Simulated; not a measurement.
**CH₆B₂O: Born-Oppenheimer dynamics**

Aim: follow CH₆B₂O for 50 steps with a Nosé-Hoover thermostat (700 K) and see how far bonds stretch and how energy moves between motion and potential.

Computed with an electronic-structure code, Gaussian basis. Level: revPBE/def2-SVP.

## (1) The relaxed structure

The structure was relaxed beforehand with PBE0-D4 in a triple-zeta def2 set.

SMILES `CBBO`, 10 atoms, charge 0, spin multiplicity 1.

Atoms are counted from 1 here; the program's logs count them from 0.

Bond lengths: C1–B2 1.560 Å, C1–H5 1.093 Å, C1–H6 1.091 Å, C1–H7 1.104 Å, B2–B3 1.681 Å, B2–H8 1.206 Å, B3–O4 1.360 Å, B3–H9 1.210 Å, O4–H10 0.960 Å. Angles: B2–C1–H5 113.8°, B2–C1–H6 116.4°, B2–C1–H7 104.2°, H5–C1–H6 109.8°, H5–C1–H7 104.8°, H6–C1–H7 106.8°, C1–B2–B3 124.7°, C1–B2–H8 116.4°, B3–B2–H8 118.8°, B2–B3–O4 128.5°, B2–B3–H9 117.9°, O4–B3–H9 113.6°, B3–O4–H10 114.1°.

## (2) Dynamics

File in.yaml:

```yaml
crystal:
  periodic: [false, false, false]
  atoms:
    - {symbol: C, position_ang: [-1.153958, 0.489237, -0.792666]}
    - {symbol: B, position_ang: [-0.171421, -0.587449, -0.235516]}
    - {symbol: B, position_ang: [0.800042, -0.386709, 1.121646]}
    - {symbol: O, position_ang: [2.062117, 0.114027, 1.192534]}
    - {symbol: H, position_ang: [-2.090024, 0.075107, -1.176809]}
    - {symbol: H, position_ang: [-1.365595, 1.336832, -0.138881]}
    - {symbol: H, position_ang: [-0.638871, 0.892222, -1.681652]}
    - {symbol: H, position_ang: [-0.137532, -1.639797, -0.824315]}
    - {symbol: H, position_ang: [0.350775, -0.722327, 2.193745]}
    - {symbol: H, position_ang: [2.427566, 0.377757, 0.344913]}
basis:
  gaussian: {orbitals: def2-SVP}
hamiltonian: {xc: {name: revPBE}}
md: {timestep: 1 fs, n_steps: 50, ensemble: nvt_nose_hoover, temperature: 700, initial_velocities: maxwell_boltzmann, seed: 911}
```

The run is started by

```bash
$ dft run in.yaml --threads 2 --pin off --events-out ev --progress --plain --max-ram 4352MiB
```

Standard output (excerpt; [...] marks lines left out):

```text
Functional definition: revPBE
  name "revPBE"
  cite "Zhang & Yang, Phys. Rev. Lett. 80, 890 (1998) doi:10.1103/PhysRevLett.80.890"
  cite "Perdew, Burke & Ernzerhof, Phys. Rev. Lett. 77, 3865 (1996) doi:10.1103/PhysRevLett.77.3865"
[...]
957 factors; their error is unknown
[...]
mean field -4529.92268249 eV, -166.4715880896 hartree, gradient 5.7e-5 eV, S^2 0.000000; 0 other end points of the search recorded, 0 dependent functions left out
[...]
reference -4529.92272566 eV, -166.4715896761 hartree; 15, 15 occupied and 71, 71 virtual orbitals, 957 factors
md step     0: t =     0.00 fs  T =   700.0 K  F+E_penalty+E_count = -4529.92268249 eV  E_kin = 0.723856 eV  conserved = -4529.19882650 eV  (26 SCF iters)
[...]
md step    12: t =    12.00 fs  T =   494.1 K  F+E_penalty+E_count = -4529.70697407 eV  E_kin = 0.510988 eV  conserved = -4529.19780342 eV  (28 SCF iters)
[...]
md step    24: t =    24.00 fs  T =   349.9 K  F+E_penalty+E_count = -4529.54577408 eV  E_kin = 0.361845 eV  conserved = -4529.19379873 eV  (30 SCF iters)
[...]
md step    36: t =    36.00 fs  T =   385.7 K  F+E_penalty+E_count = -4529.56861543 eV  E_kin = 0.398833 eV  conserved = -4529.19352145 eV  (28 SCF iters)
[...]
md step    48: t =    48.00 fs  T =   480.3 K  F+E_penalty+E_count = -4529.64962395 eV  E_kin = 0.496619 eV  conserved = -4529.19665049 eV  (29 SCF iters)
[...]
md step    49: t =    49.00 fs  T =   465.4 K  F+E_penalty+E_count = -4529.63007704 eV  E_kin = 0.481209 eV  conserved = -4529.19477022 eV  (28 SCF iters)
[...]
md step    50: t =    50.00 fs  T =   440.1 K  F+E_penalty+E_count = -4529.60021986 eV  E_kin = 0.455129 eV  conserved = -4529.19319235 eV  (27 SCF iters)
Total energy: -4529.60026317 eV, -166.4597393981 hartree
Atom 0 at    -1.176309     0.491872    -0.825575 Å, force    -2.178238     0.294995    -1.389490 eV/Å
Atom 1 at    -0.150784    -0.536015    -0.252359 Å, force    -0.431479    -0.022989    -1.145568 eV/Å
Atom 2 at     0.819947    -0.395212     1.097054 Å, force     0.246437    -0.430437     1.280501 eV/Å
Atom 3 at     2.101763     0.087398     1.256339 Å, force     0.278491     0.679809    -0.582993 eV/Å
Atom 4 at    -2.201096    -0.044493    -0.680960 Å, force     0.951932     0.512275     0.218485 eV/Å
Atom 5 at    -1.342115     1.554773    -0.557717 Å, force     0.329475    -0.061507     0.763010 eV/Å
Atom 6 at    -1.280071     0.570077    -1.962049 Å, force     0.618342    -0.511782     0.603786 eV/Å
Atom 7 at    -0.281359    -1.551458    -0.961949 Å, force     0.463106    -0.023300     0.545987 eV/Å
Atom 8 at     0.324938    -0.848573     2.216077 Å, force     0.483985     0.407798    -1.034826 eV/Å
Atom 9 at     2.528318     0.570326     0.487380 Å, force    -0.762052    -0.844861     0.741108 eV/Å
Dipole moment:     0.029699     0.263043    -0.369487 e Å
```

Wall time 47 s (2 threads of Arm Neoverse V2, shared host).

## (3) Frames and traces

One row in 4; energies are counted from the first frame:

| time (fs) | T (K) | potential (meV) | conserved (meV) | C1–B2 (Å) |
| --- | --- | --- | --- | --- |
| 0.0 | 700 | 0.0 | 0.00 | 1.560 |
| 4.0 | 315 | 403.3 | 5.55 | 1.498 |
| 8.0 | 160 | 565.0 | 6.11 | 1.488 |
| 12.0 | 494 | 215.7 | 1.02 | 1.535 |
| 16.0 | 481 | 235.2 | 3.96 | 1.600 |
| 20.0 | 321 | 403.9 | 5.11 | 1.657 |
| 24.0 | 350 | 376.9 | 5.03 | 1.680 |
| 28.0 | 393 | 337.4 | 5.68 | 1.668 |
| 32.0 | 400 | 332.6 | 4.02 | 1.632 |
| 36.0 | 386 | 354.1 | 5.30 | 1.576 |
| 40.0 | 365 | 381.8 | 5.96 | 1.526 |
| 44.0 | 396 | 354.3 | 4.34 | 1.511 |
| 48.0 | 480 | 273.1 | 2.18 | 1.536 |

Positions (Å) and forces (eV/Å) at 50.0 fs:

```xyz
10

C    -1.176    0.492   -0.826   -2.178    0.295   -1.389
B    -0.151   -0.536   -0.252   -0.431   -0.023   -1.146
B     0.820   -0.395    1.097    0.246   -0.430    1.281
O     2.102    0.087    1.256    0.278    0.680   -0.583
H    -2.201   -0.044   -0.681    0.952    0.512    0.218
H    -1.342    1.555   -0.558    0.329   -0.062    0.763
H    -1.280    0.570   -1.962    0.618   -0.512    0.604
H    -0.281   -1.551   -0.962    0.463   -0.023    0.546
H     0.325   -0.849    2.216    0.484    0.408   -1.035
H     2.528    0.570    0.487   -0.762   -0.845    0.741
```

## (4) What came out

| quantity | value |
| --- | --- |
| length | 50 steps of 1.0 fs |
| temperature, first and last frame | 700, 440 K |
| temperature, second half | mean 404 K, from 363 to 480 K |
| swing of the potential | 588 meV |
| largest change of the conserved energy | 7.62 meV |
| range of C1–B2 | 1.484 to 1.680 Å |

**Reading.** The temperature starts at 700 K and ranges from 138 to 700 K; in so small a system it swings widely. The conserved energy moves by 7.62 meV, 1.3 % of the potential's swing, so the step is short enough for this stretch. C1–B2 swings most, by 0.20 Å; no bond breaks. A run of 50 fs gives no averages.
